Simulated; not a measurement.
# HBr (singlet): correlated methods under varied settings at distance Br1–H2 = 1.421 Å

Aim: run HBr (singlet) at one geometry under a spread of methods and options, and see what each costs and gives.

Program: an electronic-structure code, Gaussian basis. Level of theory: the settings change from run to run. These are calculated values, not measurements.

16 further runs of the same task are left out: 13 that didn't finish, 3 set aside as unsound or not needed.

## Step 1: What is computed

The geometry derives from a PBE0/def2-TZVP stationary point (not a proven minimum). One bond is set to the value named and the two fragments are kept rigid. No spin-orbit coupling is included. The filled d shell of Br may be among the frozen orbitals whatever the setting's name suggests; the logs give the count.

2 atoms, charge 0, spin multiplicity 1.

Atoms are counted from 1 here; the program's logs count them from 0.

Bond lengths: Br1–H2 1.421 Å.

Coordinates:

| atom | x (Å) | y (Å) | z (Å) |
| --- | --- | --- | --- |
| Br1 | 0.0000 | 0.0000 | 0.0000 |
| H2 | 0.0000 | 0.0000 | 1.4206 |

## Step 2: CASCI(2,2)/def2-mTZVP

in.yaml

```yaml
crystal:
  periodic: [false, false, false]
  atoms:
    - {symbol: Br, position_ang: [0.000000, 0.000000, 0.000000]}
    - {symbol: H, position_ang: [0.000000, 0.000000, 1.420600]}
basis:
  gaussian: {orbitals: def2-mTZVP}
correlation: {active_space: {window: {electrons: 2, orbitals: 2}, fixed_orbitals: true}}
output: {forces: true}
```

Started as:

```console
> dft run in.yaml --threads 1 --pin off --events-out ev --progress --plain --max-ram 2393MiB
```

The log of the run:

```text
Functional definition: HF
  name "HF"
  cite "Fock, Z. Phys. 61, 126 (1930) doi:10.1007/BF01340294"
  parent pbe
  exchange = exact_x
  correlation = 0
356 factors; integrals over basis functions are off by at most 5.9e-4 eV
mean field evaluation 1: about -70014.2563 eV, gradient 9.5e0 eV
mean field evaluation 2: about -70014.2626 eV, gradient 9.5e0 eV
mean field evaluation 4: about -70014.6658 eV, gradient 1.1e0 eV
mean field evaluation 8: about -70014.6719 eV, gradient 2.1e-5 eV
mean field -70014.67188613 eV, -2572.9917341661 hartree, gradient 3.1e-6 eV, S^2 0.000000; 0 other end points of the search recorded, 0 dependent functions left out
reference -70014.67188613 eV, -2572.9917341661 hartree; 18, 18 occupied and 21, 21 virtual orbitals, 356 factors
state -70014.67655777 eV, -2572.9919058457 hartree
the calculation of the forces begins
WARN: the results are in doubt because the space or a class takes a part of the degenerate orbitals at -11.7807 eV
Total energy: -70014.67655777 eV, -2572.9919058457 hartree
Atom 0 at     0.000000     0.000000     0.000000 Å, force    -0.000000     0.000000     0.017527 eV/Å
Atom 1 at     0.000000     0.000000     1.420600 Å, force     0.000000     0.000000    -0.017527 eV/Å
Dipole moment:    -0.000000    -0.000000     0.230331 e Å
In doubt: the space or a class takes a part of the degenerate orbitals at -11.7807 eV
```

It took 0.36 s on 1 thread of Arm Neoverse V1, shared host.

From the report: 2 determinants; active occupations 2.00, 0.00. Mind the lines of doubt at the end of the log.

## Step 3: MP2 on RHF/cc-pVDZ

in.yaml

```yaml
crystal:
  periodic: [false, false, false]
  atoms:
    - {symbol: Br, position_ang: [0.000000, 0.000000, 0.000000]}
    - {symbol: H, position_ang: [0.000000, 0.000000, 1.420600]}
basis:
  gaussian: {orbitals: cc-pVDZ}
magnetization: {spin_polarized: false}
correlation: {method: mp2, electrons: all}
```

The command is unchanged.

The log of the run:

```text
Functional definition: HF
  name "HF"
  cite "Fock, Z. Phys. 61, 126 (1930) doi:10.1007/BF01340294"
  parent pbe
  exchange = exact_x
  correlation = 0
361 factors; integrals over basis functions are off by at most 8.0e-4 eV
mean field evaluation 1: about -70013.7026 eV, gradient 9.5e0 eV
mean field evaluation 2: about -70013.7027 eV, gradient 9.5e0 eV
mean field evaluation 4: about -70014.0817 eV, gradient 8.0e-1 eV
mean field evaluation 8: about -70014.0861 eV, gradient 3.2e-6 eV
mean field -70014.08605874 eV, -2572.9702054068 hartree, gradient 7.9e-7 eV, S^2 0.000000; 0 other end points of the search recorded, 0 dependent functions left out
reference -70014.08605874 eV, -2572.9702054068 hartree; 18, 18 occupied and 14, 14 virtual orbitals, 361 factors
second order -4.00300522 eV of doubles, -0.00000000 eV of singles
Total energy: -70018.08906397 eV, -2573.1173131354 hartree
```

It took 0.27 s on 1 thread of Arm Neoverse V1, shared host.

## Step 4: MP2 on RHF/cc-pVTZ-DK

in.yaml: that of step 3 with these lines changed.

```diff
@@ -6,4 +6,5 @@
 basis:
-  gaussian: {orbitals: cc-pVDZ}
+  gaussian: {orbitals: cc-pVTZ-DK}
 magnetization: {spin_polarized: false}
-correlation: {method: mp2, electrons: all}
+correlation: {method: mp2, electrons: outside_noble_gas}
+output: {forces: true}
```

The command is unchanged.

The log of the run, cut to the lines that bear on the results:

```text
Functional definition: HF
  name "HF"
  cite "Fock, Z. Phys. 61, 126 (1930) doi:10.1007/BF01340294"
  parent pbe
[...]
350 factors; integrals over basis functions are off by at most 1.3e-3 eV
[...]
mean field -70886.61692384 eV, -2605.0351232763 hartree, gradient 1.0e-6 eV, S^2 0.000000; 0 other end points of the search recorded, 0 dependent functions left out
14 core orbitals not correlated: weight in the atoms' cores, before any rotation towards them, 1.000 or more for the frozen orbitals, at most 0.000 for the correlated occupied ones
reference -70886.61692384 eV, -2605.0351232763 hartree; 4, 4 occupied and 39, 39 virtual orbitals, 350 factors
second order -4.72100352 eV of doubles, -0.00000000 eV of singles
[...]
Total energy: -70891.33792735 eV, -2605.2086169555 hartree
Relativity: scalar
Atom 0 at     0.000000     0.000000     0.000000 Å, force    -0.000000     0.000000     0.235578 eV/Å
Atom 1 at     0.000000     0.000000     1.420600 Å, force     0.000000    -0.000000    -0.235578 eV/Å
Dipole moment:     0.000000    -0.000000     0.187954 e Å
```

Wall time 0.69 s (1 thread of Arm Neoverse V1, shared host).

## Step 5: CCSD on UHF/x2c-TZVPPall

in.yaml

```yaml
crystal:
  periodic: [false, false, false]
  atoms:
    - {symbol: Br, position_ang: [0.000000, 0.000000, 0.000000]}
    - {symbol: H, position_ang: [0.000000, 0.000000, 1.420600]}
basis:
  gaussian: {orbitals: x2c-TZVPPall}
magnetization: {spin_polarized: true, initial_magnetization: 0}
correlation: {method: ccsd, electrons: outside_noble_gas, diis_vectors: 1}
accuracy: high
scf: {lower_state_search: full}
```

Launched as before.

The log of the run, cut to the lines that bear on the results:

```text
Functional definition: HF
  name "HF"
  cite "Fock, Z. Phys. 61, 126 (1930) doi:10.1007/BF01340294"
  parent pbe
[...]
774 factors; integrals over basis functions are off by at most 4.3e-9 eV
[...]
mean field -70886.60415377 eV, -2605.0346539851 hartree, gradient 1.3e-8 eV, S^2 0.000000; 0 other end points of the search recorded, 0 dependent functions left out
14 core orbitals not correlated: weight in the atoms' cores, before any rotation towards them, 1.000 or more for the frozen orbitals, at most 0.000 for the correlated occupied ones
reference -70886.60415377 eV, -2605.0346539851 hartree; 4, 4 occupied and 44, 44 virtual orbitals, 774 factors
second order -4.75715638 eV of doubles, -0.00000000 eV of singles
cycle   1  -5.13659398 eV  change   -3.8e-1 eV  update   3.9e-2
[...]
cycle  20  -5.26116135 eV  change   2.3e-10 eV  update  7.2e-10
Total energy: -70891.86531512 eV, -2605.2279980985 hartree
Relativity: scalar
```

Wall time 2 s (1 thread of Arm Neoverse V1, shared host).

From the report: ⟨S²⟩ of the determinant 0.000 (pure singlet: 0.00); correlation -5.2612 eV; T1 0.006; largest double amplitude 0.05.

## Step 6: BCCD on UHF/cc-pVDZ

in.yaml

```yaml
crystal:
  periodic: [false, false, false]
  atoms:
    - {symbol: Br, position_ang: [0.000000, 0.000000, 0.000000]}
    - {symbol: H, position_ang: [0.000000, 0.000000, 1.420600]}
basis:
  gaussian: {orbitals: cc-pVDZ}
magnetization: {spin_polarized: true, initial_magnetization: 0}
correlation: {method: bccd, electrons: outside_noble_gas}
scf: {lower_state_search: off}
output: {forces: true}
```

Launched as before.

The log of the run, cut to the lines that bear on the results:

```text
Functional definition: HF
  name "HF"
  cite "Fock, Z. Phys. 61, 126 (1930) doi:10.1007/BF01340294"
  parent pbe
[...]
361 factors; integrals over basis functions are off by at most 8.0e-4 eV
[...]
mean field -70014.08605874 eV, -2572.9702054068 hartree, gradient 4.4e-6 eV, S^2 0.000000; 0 other end points of the search recorded, 0 dependent functions left out
14 core orbitals not correlated: weight in the atoms' cores, before any rotation towards them, 1.000 or more for the frozen orbitals, at most 0.000 for the correlated occupied ones
reference -70014.08605874 eV, -2572.9702054068 hartree; 4, 4 occupied and 14, 14 virtual orbitals, 361 factors
second order -3.41626732 eV of doubles, -0.00000000 eV of singles
cycle   1  -3.74637252 eV  change   -3.3e-1 eV  update   3.4e-2
[...]
cycle   8  -3.83434374 eV  change    8.1e-7 eV  update   1.9e-6
[...]
Total energy: -70017.92040248 eV, -2573.1111149402 hartree
Atom 0 at     0.000000     0.000000     0.000000 Å, force     0.000000    -0.000000    -0.110244 eV/Å
Atom 1 at     0.000000     0.000000     1.420600 Å, force    -0.000000    -0.000000     0.110244 eV/Å
Dipole moment:     0.000000     0.000000     0.217025 e Å
Checks for a lower state left out: starts, cluster_reference, orbital_swaps, neighbouring_geometries, increment
```

Run time: 1 s. Hardware: 1 thread of Arm Neoverse V1, shared host.

From the report: ⟨S²⟩ of the determinant 0.000 (pure singlet: 0.00); correlation -3.8343 eV; largest double amplitude 0.06.

## Step 7: NEVPT2(4,5)/cc-pVDZ

in.yaml

```yaml
crystal:
  periodic: [false, false, false]
  atoms:
    - {symbol: Br, position_ang: [0.000000, 0.000000, 0.000000]}
    - {symbol: H, position_ang: [0.000000, 0.000000, 1.420600]}
basis:
  gaussian: {orbitals: cc-pVDZ}
correlation: {method: sc_nevpt2, electrons: outside_noble_gas, active_space: {window: {electrons: 4, orbitals: 5}}}
accuracy: high
```

Same command.

The log of the run, cut to the lines that bear on the results:

```text
Functional definition: HF
  name "HF"
  cite "Fock, Z. Phys. 61, 126 (1930) doi:10.1007/BF01340294"
  parent pbe
[...]
560 factors; integrals over basis functions are off by at most 4.6e-9 eV
[...]
mean field -70014.08607871 eV, -2572.9702061404 hartree, gradient 1.8e-8 eV, S^2 0.000000; 0 other end points of the search recorded, 0 dependent functions left out
reference -70014.08607871 eV, -2572.9702061404 hartree; 18, 18 occupied and 14, 14 virtual orbitals, 560 factors
state -70015.11410246 eV, -2573.0079853166 hartree
state -70015.11410246 eV, -2573.0079853166 hartree; corrected -70017.58811346 eV, -2573.0989035439 hartree
state -70014.98365179 eV, -2573.0031913430 hartree
state -70014.98365179 eV, -2573.0031913430 hartree; corrected -70017.43690295 eV, -2573.0933466603 hartree
state -70015.11410246 eV, -2573.0079853166 hartree; corrected -70017.58811346 eV, -2573.0989035439 hartree
Total energy: -70017.58811346 eV, -2573.0989035439 hartree
```

Wall time 2.6 s (1 thread of Arm Neoverse V1, shared host).

From the report: 52 determinants; active occupations 1.98, 1.97, 0.03, 0.01, 0.01.

## Step 8: CASSCF(4,7)/6-31G

in.yaml

```yaml
crystal:
  periodic: [false, false, false]
  atoms:
    - {symbol: Br, position_ang: [0.000000, 0.000000, 0.000000]}
    - {symbol: H, position_ang: [0.000000, 0.000000, 1.420600]}
basis:
  gaussian: {orbitals: 6-31G}
correlation: {active_space: {window: {electrons: 4, orbitals: 7}, states: [{multiplicity: 1, weights: [0.5, 1, 1, 1]}]}}
```

Same command.

The log of the run:

```text
Functional definition: HF
  name "HF"
  cite "Fock, Z. Phys. 61, 126 (1930) doi:10.1007/BF01340294"
  parent pbe
  exchange = exact_x
  correlation = 0
456 factors; integrals over basis functions are off by at most 4.1e-8 eV
mean field evaluation 1: about -70004.2074 eV, gradient 1.0e1 eV
mean field evaluation 2: about -70004.2077 eV, gradient 1.0e1 eV
mean field evaluation 4: about -70004.6587 eV, gradient 9.7e-1 eV
mean field evaluation 8: about -70004.6592 eV, gradient 3.3e-4 eV
mean field -70004.65915147 eV, -2572.6237729544 hartree, gradient 1.3e-6 eV, S^2 0.000000; 0 other end points of the search recorded, 0 dependent functions left out
reference -70004.65915147 eV, -2572.6237729544 hartree; 18, 18 occupied and 13, 13 virtual orbitals, 456 factors
state -70004.56280891 eV, -2572.6202324303 hartree
state -69997.71344707 eV, -2572.3685230257 hartree
state -69997.71169655 eV, -2572.3684586950 hartree
state -69990.62000983 eV, -2572.1078440153 hartree
Total energy: -69996.66473083 eV, -2572.3299834146 hartree
```

Run time: 2 s. Hardware: 1 thread of Arm Neoverse V1, shared host.

From the report: 441 determinants; active occupations (of the averaged states) 1.71, 1.42, 0.57, 0.29, 0.01, 0.01, 0.00.

## Step 9: NEVPT2(6,5)/cc-pVDZ

in.yaml

```yaml
crystal:
  periodic: [false, false, false]
  atoms:
    - {symbol: Br, position_ang: [0.000000, 0.000000, 0.000000]}
    - {symbol: H, position_ang: [0.000000, 0.000000, 1.420600]}
basis:
  gaussian: {orbitals: cc-pVDZ}
correlation: {method: sc_nevpt2, electrons: outside_noble_gas, active_space: {window: {electrons: 6, orbitals: 5}, states: [{multiplicity: 1, weights: [1, 1, 1]}]}}
output: {forces: true}
```

Launched as before.

The log of the run, cut to the lines that bear on the results:

```text
Functional definition: HF
  name "HF"
  cite "Fock, Z. Phys. 61, 126 (1930) doi:10.1007/BF01340294"
  parent pbe
[...]
583 factors; integrals over basis functions are off by at most 1.8e-7 eV
[...]
mean field -70014.08607867 eV, -2572.9702061390 hartree, gradient 2.5e-6 eV, S^2 0.000000; 0 other end points of the search recorded, 0 dependent functions left out
reference -70014.08607867 eV, -2572.9702061390 hartree; 18, 18 occupied and 14, 14 virtual orbitals, 583 factors
state -70014.51414290 eV, -2572.9859372093 hartree
state -70007.44186224 eV, -2572.7260356889 hartree
state -70007.44186224 eV, -2572.7260356889 hartree
state -70014.51414290 eV, -2572.9859372093 hartree; corrected -70017.32194702 eV, -2573.0891221076 hartree
state -70007.44186224 eV, -2572.7260356889 hartree; corrected -70010.25175792 eV, -2572.8292974506 hartree
state -70007.44186224 eV, -2572.7260356889 hartree; corrected -70010.25175792 eV, -2572.8292974506 hartree
[...]
Total energy: -70012.60848762 eV, -2572.9159056696 hartree
Atom 0 at     0.000000     0.000000     0.000000 Å, force     0.000000    -0.000000    -6.099017 eV/Å
Atom 1 at     0.000000     0.000000     1.420600 Å, force    -0.000000     0.000000     6.099017 eV/Å
Dipole moment:     0.000000    -0.000000    -0.198757 e Å
```

It took 1.8 s on 1 thread of Arm Neoverse V1, shared host.

From the report: 28 determinants; active occupations (of the averaged states) 1.97, 1.67, 1.67, 0.69, 0.01.

## Step 10: CCSDT(Q) on UHF/cc-pVDZ

in.yaml

```yaml
crystal:
  periodic: [false, false, false]
  atoms:
    - {symbol: Br, position_ang: [0.000000, 0.000000, 0.000000]}
    - {symbol: H, position_ang: [0.000000, 0.000000, 1.420600]}
basis:
  gaussian: {orbitals: cc-pVDZ}
magnetization: {spin_polarized: true, initial_magnetization: 0}
correlation: {method: ccsdt_q, electrons: outside_noble_gas, diis_vectors: 1}
```

The command is unchanged.

The log of the run, cut to the lines that bear on the results:

```text
Functional definition: HF
  name "HF"
  cite "Fock, Z. Phys. 61, 126 (1930) doi:10.1007/BF01340294"
  parent pbe
[...]
583 factors; integrals over basis functions are off by at most 1.8e-7 eV
[...]
mean field -70014.08607867 eV, -2572.9702061390 hartree, gradient 2.2e-6 eV, S^2 0.000000; 0 other end points of the search recorded, 0 dependent functions left out
14 core orbitals not correlated: weight in the atoms' cores, before any rotation towards them, 1.000 or more for the frozen orbitals, at most 0.000 for the correlated occupied ones
reference -70014.08607867 eV, -2572.9702061390 hartree; 4, 4 occupied and 14, 14 virtual orbitals, 583 factors
second order -3.41627401 eV of doubles, -0.00000000 eV of singles
cycle   1  -3.74373411 eV  change   -3.3e-1 eV  update   3.9e-2
[...]
cycle  14  -3.89680645 eV  change   -7.7e-7 eV  update   4.8e-7
perturbative correction -0.00601400 eV, -0.0002210105 hartree
Total energy: -70017.98889912 eV, -2573.1136321450 hartree
```

Wall time 2.9 s (1 thread of Arm Neoverse V1, shared host).

From the report: ⟨S²⟩ of the determinant 0.000 (pure singlet: 0.00); correlation -3.9028 eV; T1 0.005; largest double amplitude 0.07.

## Step 11: The runs in one table

Where basis and cores are those of an earlier FCI/cc-pVDZ run (-70017.9895 eV), and the state is the same kind, the miss against it is given. † marks a result that the program doubts.

| level | correlated | functions | energy (eV) | from FCI (meV) | time |
| --- | --- | --- | --- | --- | --- |
| CASCI(2,2)/def2-mTZVP † |  | 39 | -70014.6766 |  | 0.36 s |
| MP2 on RHF/cc-pVDZ | all | 32 | -70018.0891 |  | 0.27 s |
| MP2 on RHF/cc-pVTZ-DK | outside noble gas | 57 | -70891.3379 |  | 0.69 s |
| CCSD on UHF/x2c-TZVPPall | outside noble gas | 62 | -70891.8653 |  | 2 s |
| BCCD on UHF/cc-pVDZ | outside noble gas | 32 | -70017.9204 | 69.1 | 1 s |
| NEVPT2(4,5)/cc-pVDZ | outside noble gas | 32 | -70017.5881 | 401.4 | 2.6 s |
| CASSCF(4,7)/6-31G (mean of several states) |  | 31 | -69996.6647 |  | 2 s |
| NEVPT2(6,5)/cc-pVDZ (mean of several states) | outside noble gas | 32 | -70012.6085 |  | 1.8 s |
| CCSDT(Q) on UHF/cc-pVDZ | outside noble gas | 32 | -70017.9889 | 0.6 | 2.9 s |

## Step 12: Outcome

| quantity | value |
| --- | --- |
| runs | 9 |
| quickest | MP2 on RHF/cc-pVDZ, 0.27 s |
| slowest | CCSDT(Q) on UHF/cc-pVDZ, 2.9 s |

**Reading.** Total energies in different bases, with other cores or another treatment of relativity can't be set against each other. CCSDT(Q) on UHF/cc-pVDZ took 11 times as long as MP2 on RHF/cc-pVDZ; the jobs differ in more than the method. Among the correlated runs with a miss given, it spans +1 to +401 meV.
